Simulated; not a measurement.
# TiO: bonding charge in real space, part 2 of 4

For TiO at its listed geometry, this session asks how the density differs from that of free atoms, which states sit where, how the density follows a moved atom, how expansion changes the bonding charge and how the functional moves the density.

DFT PBE+U, scalar-relativistic, plane waves, PAW. Earlier steps stand in the parts before.

**5. Moving O4 by 0.15 Å**

The shift is (0.028, -0.095, 0.113) Å; all periodic copies of the atom move with it.

The input, input.yaml:

```yaml
crystal:
  lattice:
    - [4.989087772, 0.0, 0.0]
    - [-2.494543886, 4.3206767523, 0.0]
    - [0.0, 0.0, 2.87331344]
  atoms:
    - { symbol: Ti, position: [0.66666667, 0.33333333, 0.5] }
    - { symbol: Ti, position: [0.33333333, 0.66666667, 0.5] }
    - { symbol: Ti, position: [0.0, 0.0, 0.0] }
    - { symbol: O, position: [0.6002915634, 0.5836942213, 0.0393387228] }
    - { symbol: O, position: [0.39444076, 0.0, 0.0] }
    - { symbol: O, position: [0.0, 0.39444076, 0.0] }
basis:
  ecutwfc: 500
  fft_grid_basis: typed
kpoints:
  mp_grid: { grid: [6, 6, 10] }
hamiltonian:
  xc: pbe
  hubbard: { sites: [{ species: Ti, l: d, u_eff: 4.0 }] }
  pseudopotentials: { kind: paw }
scf:
  occupations: { method: gaussian, width: 0.05 }
output:
  forces: true
  stress: true
  eigenvalues: true
  bader: true
  write_density: true
  volumetric_format: npy
```

The run is started by

```bash
dft run input.yaml --threads 2 --pin off --max-ram 4096MiB --backend cpu --events-out ev --progress --plain --runs-dir out
```

Standard output, shortened:

```text
Warning: RAYON_NUM_THREADS=2 ignored (pool sized by the plan → 2); use --threads N
Ti: projections on atomic orbitals take those of the free atom [Ne] 3s2 3p6 3d2 4s2, of charge +0.00 (hamiltonian.pseudopotentials.projection_atoms); the dataset's partial waves leave at most 4.1e-7 of an orbital's norm unspanned inside its sphere
[...]
       -2.000040       9.009879      -0.551697
        0.910978      -0.551697      10.558543
  P = ⅓ Tr σ = 9.5207 GPa (95.207 kbar)
--- Band table (eV; the first three rows and the last of 184) ---
[...]
Occupation matrices written to <dir>
--- Bader charges: 6 sites ---
  site symbol  charge [e]  shift [e]
     0     Ti      1.5638     0.0007
     1     Ti      1.4807     0.0001
     2     Ti      1.1628     0.0014
     3      O     -1.4058     0.0009
     4      O     -1.4014     0.0007
     5      O     -1.4001     0.0007
  estimated error of the sums over rays = 7.9e-4 e
```

Run time: 1.9 min. Hardware: 2 threads of Intel Xeon Platinum 8259CL at 2.50GHz (Skylake/Cascade Lake), shared host; peak memory 0.95 GiB.

Change of the density less the rigid motion of the neutral atom's own density.

About 0.18 e is rearranged in the cell. The largest gain outside the cores, 0.1 e/Å³, lies at the edge of the O core regions, and the largest loss, 0.07 e/Å³, 0.8 Å from an O nucleus.

The force on it changes by 2.22 eV/Å along the move, against it: a stiffness of about 15 eV/Å² for this sublattice shift.

**6. The cell at 120 % of its volume**

Fractional coordinates and the k mesh are kept.

The input, input.yaml:

```yaml
crystal:
  lattice:
    - [5.3016968733, 0.0, 0.0]
    - [-2.6508484367, 4.5914041755, 0.0]
    - [0.0, 0.0, 3.053351149]
  atoms:
    - { symbol: Ti, position: [0.66666667, 0.33333333, 0.5] }
    - { symbol: Ti, position: [0.33333333, 0.66666667, 0.5] }
    - { symbol: Ti, position: [0.0, 0.0, 0.0] }
    - { symbol: O, position: [0.60555924, 0.60555924, 0.0] }
    - { symbol: O, position: [0.39444076, 0.0, 0.0] }
    - { symbol: O, position: [0.0, 0.39444076, 0.0] }
basis:
  ecutwfc: 500
  fft_grid_basis: typed
kpoints:
  mp_grid: { grid: [6, 6, 10] }
hamiltonian:
  xc: pbe
  hubbard: { sites: [{ species: Ti, l: d, u_eff: 4.0 }] }
  pseudopotentials: { kind: paw }
scf:
  occupations: { method: gaussian, width: 0.05 }
output:
  forces: true
  stress: true
  eigenvalues: true
  bader: true
  write_density: true
  volumetric_format: npy
  elf: true
```

The run is started by

```bash
dft run input.yaml --threads 2 --pin off --max-ram 4096MiB --backend cpu --events-out ev --progress --plain --runs-dir out
```

Standard output:

```text
Warning: RAYON_NUM_THREADS=2 ignored (pool sized by the plan → 2); use --threads N
Ti: projections on atomic orbitals take those of the free atom [Ne] 3s2 3p6 3d2 4s2, of charge +0.00 (hamiltonian.pseudopotentials.projection_atoms); the dataset's partial waves leave at most 4.1e-7 of an orbital's norm unspanned inside its sphere
O: projections on atomic orbitals take those of the free atom [He] 2s2 2p4, of charge +0.00 (hamiltonian.pseudopotentials.projection_atoms); the dataset's partial waves leave at most 1.9e-8 of an orbital's norm unspanned inside its sphere
Engine: dft, x86_64-unknown-linux-gnu
Pseudopotentials: kind: paw
Pseudopotential: Ti, paw, valence charge 12, recommended cutoff 420 eV (normal), Ti.paw
Pseudopotential: O, paw, valence charge 6, recommended cutoff 420 eV (normal), O.paw
Functional definition: PBE
  parameter kappa = 0.804
  parameter beta = 0.06672455060314922
  exchange = pbe_x(kappa = kappa, mu = beta*pi^2/3)
  correlation = pbe_c(beta = beta)
Crystal: 6 atoms, lattice volume = 74.325 Å³
Basis set: ecut = 500 eV, 1931 PW (Γ), exchange–correlation on 80×80×48 points (8 copies of the dense FFT grid, shifted against one another)
Bands: 33, of which v1, the nominal top of the filled ones, is band 27 counted from 1 (26 counted from 0)
Symmetry: 12 space group operations
Space group: P-62m (ITA 189), of the structure as read, at distance tolerance 4.2e-5 Å
k-points: 42 of 360 (time reversal used)
Non-local potential: Ti, projectors of the file, l = 0: 3, l = 1: 2, l = 2: 3, l = 3: 1
Non-local potential: O, projectors of the file, l = 0: 2, l = 1: 2, l = 2: 1
PAW form: soft (Blöchl's): semilocal exchange-correlation on the pseudo side does not see the compensation charge
PAW one-centre angular grid: Ti, 590 points (default); XC on 64 Gauss nodes
PAW one-centre angular grid: O, 110 points (default); XC on 64 Gauss nodes
Initial density: superposition of atomic densities (chi_scale 0.1, normalization cell, long waves of neutral atoms under a Hubbard term (reshape's long-wave potential 0.03 eV rms, cloud 2.26 Å wide))
Initial wavefunctions: pseudopotential atomic-orbital guess
Functional: x = pbe(κ = 0.804, μ = 0.2195149727645171), c = pbe(β = 0.06672455060314922)
SCF iter   1: F=—  HF=-9197.008881 eV  |F-HF|=—  |Δ(HF+E_count)|=         —  Δρ=9.15e-2  dr2=1.09e1  ethr=3.10e-3  ⟨swp⟩=4.8  Hψ=5392  notcnv=0
preconditioner: auto → Kerker (q_TF=auto, 2.587 Å⁻¹)  [metal: Δε(μ)=0.017 eV  Ē_g=8.371 eV  σ=0.050 eV  W_gap=0.18  n_scr=26 (ndim 8)  ℏωp=23.6 eV  f_vac=0.000  D(μ)=2.27/eV (n_scr^D=8)]
SCF iter   2: F=—  HF=-9197.166871 eV  |F-HF|=—  |Δ(HF+E_count)|=   1.58e-1  Δρ=7.40e-2  dr2=5.47e0  ethr=3.10e-3  ⟨swp⟩=2.8  Hψ=3062  notcnv=0  defer=58
SCF iter   3: F=—  HF=-9196.839452 eV  |F-HF|=—  |Δ(HF+E_count)|=   3.27e-1  Δρ=2.34e-2  dr2=3.24e-1  ethr=3.10e-3  ⟨swp⟩=2.4  Hψ=2682  notcnv=0  defer=56
SCF iter   4: F=—  HF=-9197.046412 eV  |F-HF|=—  |Δ(HF+E_count)|=   2.07e-1  Δρ=1.59e-2  dr2=1.61e-1  ethr=6.01e-4  ⟨swp⟩=3.9  Hψ=2861  notcnv=0  defer=56
SCF iter   5: F=—  HF=-9197.075238 eV  |F-HF|=—  |Δ(HF+E_count)|=   2.88e-2  Δρ=6.65e-3  dr2=2.35e-2  ethr=2.99e-4  ⟨swp⟩=3.7  Hψ=2763  notcnv=0  defer=59
SCF iter   6: F=—  HF=-9197.091124 eV  |F-HF|=—  |Δ(HF+E_count)|=   1.59e-2  Δρ=6.06e-3  dr2=4.58e-2  ethr=4.34e-5  ⟨swp⟩=3.1  Hψ=2844  notcnv=0  defer=58
SCF iter   7: F=—  HF=-9197.087772 eV  |F-HF|=—  |Δ(HF+E_count)|=   3.35e-3  Δρ=2.19e-3  dr2=5.24e-3  ethr=4.34e-5  ⟨swp⟩=2.4  Hψ=2251  notcnv=0  defer=58
SCF iter   8: F=—  HF=-9197.087183 eV  |F-HF|=—  |Δ(HF+E_count)|=   5.89e-4  Δρ=4.84e-4  dr2=2.59e-4  ethr=9.71e-6  ⟨swp⟩=1.9  Hψ=1741  notcnv=0  defer=58
SCF iter   9: F=—  HF=-9197.087226 eV  |F-HF|=—  |Δ(HF+E_count)|=   4.24e-5  Δρ=1.66e-4  dr2=1.78e-5  ethr=4.80e-7  ⟨swp⟩=2.1  Hψ=1826  notcnv=0  defer=58
SCF iter  10: F=—  HF=-9197.087239 eV  |F-HF|=—  |Δ(HF+E_count)|=   1.32e-5  Δρ=4.61e-5  dr2=9.39e-7  ethr=3.30e-8  ⟨swp⟩=2.0  Hψ=1846  notcnv=0  defer=57
SCF iter  11: F=—  HF=-9197.087239 eV  |F-HF|=—  |Δ(HF+E_count)|=   5.23e-7  Δρ=1.82e-5  dr2=4.10e-7  ethr=1.74e-9  ⟨swp⟩=2.0  Hψ=2470  notcnv=0  defer=57
SCF iter  12: F=-9197.087239 eV  HF=-9197.087239 eV  |F-HF|=7.20e-8  |Δ(HF+E_count)|=   5.78e-9  Δρ=7.78e-6  dr2=8.32e-8  ethr=1.85e-10  ⟨swp⟩=9.1  Hψ=5888  notcnv=0
the search or the solves at the SCF's close seem to have found levels that the self-consistency loop had missed (the run counts 2). By its estimate they hold under 1e-12 electrons; where the run keeps them, the occupations were computed again with them
SCF 1 converged in 12 iterations: F = -9197.087239 eV  dr2 = 8.32e-8
SCF converged after 12 iterations
Free energy (F): -9197.087239 eV
Harris-Foulkes:  -9197.087239 eV  (|F-HF|=7.20e-8)
Internal energy: -9197.086520 eV  (E = F + TS)
E sigma→0 (E₀):  -9197.086880 eV
Entropy (-TS):   -0.000719 eV (-0.120 meV/atom)
Fermi energy:    13.136096 eV
--- Per-component energies (eV) ---
  E_band       = -512.146266
  E_kinetic    = 1327.800092
  E_local      = -3395.063406  (includes V_loc(G=0)·N_el)
  E_nonlocal   = 164.594709
  E_hartree    = 1321.319765
  E_xc         = -511.322027
  E_vxc        = -645.118411  (∫ρ·V_xc dr)
  E_hubbard    = 10.598878  (on-site DFT+U / exact-exchange correction)
  E_vhub       = 5.766463  (the Hubbard potential's part of the band-sum identity)
  E_paw        = -3612.764494  (= ΣΔE_a)
  E_vpaw       = -612.770051  (= ΣTr[D̂ρ^β])
  E_aug_tail   = 0.003282  (compensation charges beyond the density's cutoff)
  E_ewald      = -4502.253319
  E_smearing   = -0.000719  (= −TS)
  E_closure    = -0.000000  (closes the sum)
  Σ components = -9197.087239   (vs F -9197.087239, Δ=0.00e0)
--- Forces (eV/Å), atoms counted from 1 ---
  atom   1  Ti     0.00000000     0.00000000     0.00000000
  atom   2  Ti    -0.00000000    -0.00000000     0.00000000
  atom   3  Ti    -0.00000000    -0.00000000     0.00000000
  atom   4  O      0.30117032     0.52164229     0.00000000
  atom   5  O     -0.60234063    -0.00000000     0.00000000
  atom   6  O      0.30117032    -0.52164229     0.00000000
  max |Σ_I F_I| component: 1.67e-16 eV/Å
--- Stress (GPa, compression-positive) ---
      -20.649423      -0.000000       0.000000
       -0.000000     -20.649423       0.000000
        0.000000       0.000000     -20.144408
  P = ⅓ Tr σ = -20.4811 GPa (-204.811 kbar)
--- Band table (eV; the first three rows and the last of 42) ---
  k-point 0: bands = ["-45.8357", "-45.8046", "-45.7957", "-22.2275", "-22.2275", "-22.1782", "-22.1782", "-22.0137", "-22.0137", "-21.7949", "-21.7520", "-21.6109", "-7.5907", "-6.4921", "-6.4921", "5.1843", "6.5373", "6.5373", "7.4023", "7.7780", "7.7780", "8.2770", "8.2770", "8.3048", "9.8893", "12.0732", "12.9054", "12.9054", "13.6871", "13.9434", "13.9434", "13.9542", "14.1485"]
  k-point 1: bands = ["-45.8330", "-45.8032", "-45.7935", "-22.2220", "-22.2220", "-22.1750", "-22.1750", "-22.0127", "-22.0127", "-21.8223", "-21.7747", "-21.6307", "-7.5287", "-6.4858", "-6.4858", "5.3138", "6.5347", "6.5347", "7.4369", "7.6465", "7.6465", "7.8055", "8.2669", "8.2669", "10.3804", "12.2489", "12.8331", "12.8331", "13.7410", "13.9816", "13.9816", "14.1223", "14.1803"]
  k-point 2: bands = ["-45.8258", "-45.7996", "-45.7879", "-22.2076", "-22.2076", "-22.1671", "-22.1671", "-22.0103", "-22.0103", "-21.8935", "-21.8338", "-21.6822", "-7.3637", "-6.4705", "-6.4705", "5.6625", "6.5131", "6.5131", "6.8322", "7.3345", "7.3345", "7.6630", "8.2534", "8.2534", "11.2678", "12.6345", "12.6345", "12.7443", "13.8869", "14.0944", "14.0944", "14.1888", "14.1888"]
  k-point 41: bands = ["-45.7871", "-45.7871", "-45.7864", "-22.1836", "-22.1836", "-22.1750", "-22.0791", "-22.0791", "-22.0114", "-22.0114", "-21.9889", "-21.8087", "-6.5917", "-6.5917", "-6.5577", "5.9356", "5.9356", "6.4820", "6.4882", "6.4882", "6.7348", "7.6764", "8.2547", "8.2547", "12.1337", "12.3281", "12.3281", "13.9009", "13.9009", "14.5217", "14.7120", "14.7120", "14.7195"]
Occupation matrices written to <dir>
--- Bader charges: 6 sites ---
  site symbol  charge [e]  shift [e]
     0     Ti      1.5338     0.0007
     1     Ti      1.5338     0.0007
     2     Ti      1.2071     0.0003
     3      O     -1.4249     0.0004
     4      O     -1.4249     0.0004
     5      O     -1.4249     0.0004
  estimated error of the sums over rays = 7.7e-4 e
```

Run time: 47 s. Hardware: 2 threads of Intel Xeon Platinum 8259CL at 2.50GHz (Skylake/Cascade Lake), shared host; peak memory 0.54 GiB.

Deformation density at this volume.

Deformation density in a lattice plane of the grid's cell (edges 5.30 and 5.30 Å, at 0.000 of the third edge), which holds Ti and O.

Values in 10⁻³ e/Å³, 12 rows by 12 columns:
```
 -26.49  -59.64   43.31  145.83  107.61  128.17   33.80  -29.81  -43.54  -53.70  -63.71  -97.29
 -80.26  -55.09    7.60   59.20   93.57   45.54  -23.81  -24.68   10.46   46.07    5.06  -63.71
 -65.37  -44.84  -26.90   -6.89    3.58  -16.44   -6.89   59.20  145.83  185.42   46.07  -53.70
 -41.20  -30.46  -23.71  -16.44  -15.25    6.56   96.39   97.52  154.74  145.83   10.46  -43.54
   0.27   34.96   43.60    3.58  -15.67   45.29  136.27   18.54   97.52   59.20  -24.68  -29.81
  76.60  136.27   96.39   -6.89  -23.81   33.80   76.60  136.27   96.39   -6.89  -23.81   33.80
   2.39  101.84   58.46  -26.90  -30.82   -1.39   33.80   45.29    6.56  -16.44   45.54  128.17
 150.90  139.31    9.86  -44.84  -41.55  -30.82  -23.81  -15.67  -15.25    3.58   93.57  107.61
 185.42   46.07  -53.70  -65.37  -44.84  -26.90   -6.89    3.58  -16.44   -6.89   59.20  145.83
   7.12  -57.28  -81.89  -53.70    9.86   58.46   96.39   43.60  -23.71  -26.90    7.60   43.31
-107.42  -29.47  -57.28   46.07  139.31  101.84  136.27   34.96  -30.46  -44.84  -55.09  -59.64
-271.97 -107.42    7.12  185.42  150.90    2.39   76.60    0.27  -41.20  -65.37  -80.26  -26.49
```
Columns run along the first of these edges and rows up along the second, over one cell in 12 and 12 even steps from the bottom left corner. Atoms in the plane (fractional): Ti at (0.00, 0.00), O at (0.61, 0.61), O at (0.39, 0.00), O at (0.00, 0.39).

*Where does charge go when the atoms form this crystal?*

O–Ti (2.09 Å): Δρ is +0.07 e/Å³ at the midpoint. O–Ti (2.23 Å): Δρ is about zero at the midpoint, with little build-up between the atoms. The rearranged charge, half the integral of |Δρ|, is about 0.26 e an atom. Bader charges: Ti +1.21 to +1.53 and O −1.43 e.

(Continued in part 3 of 4.)
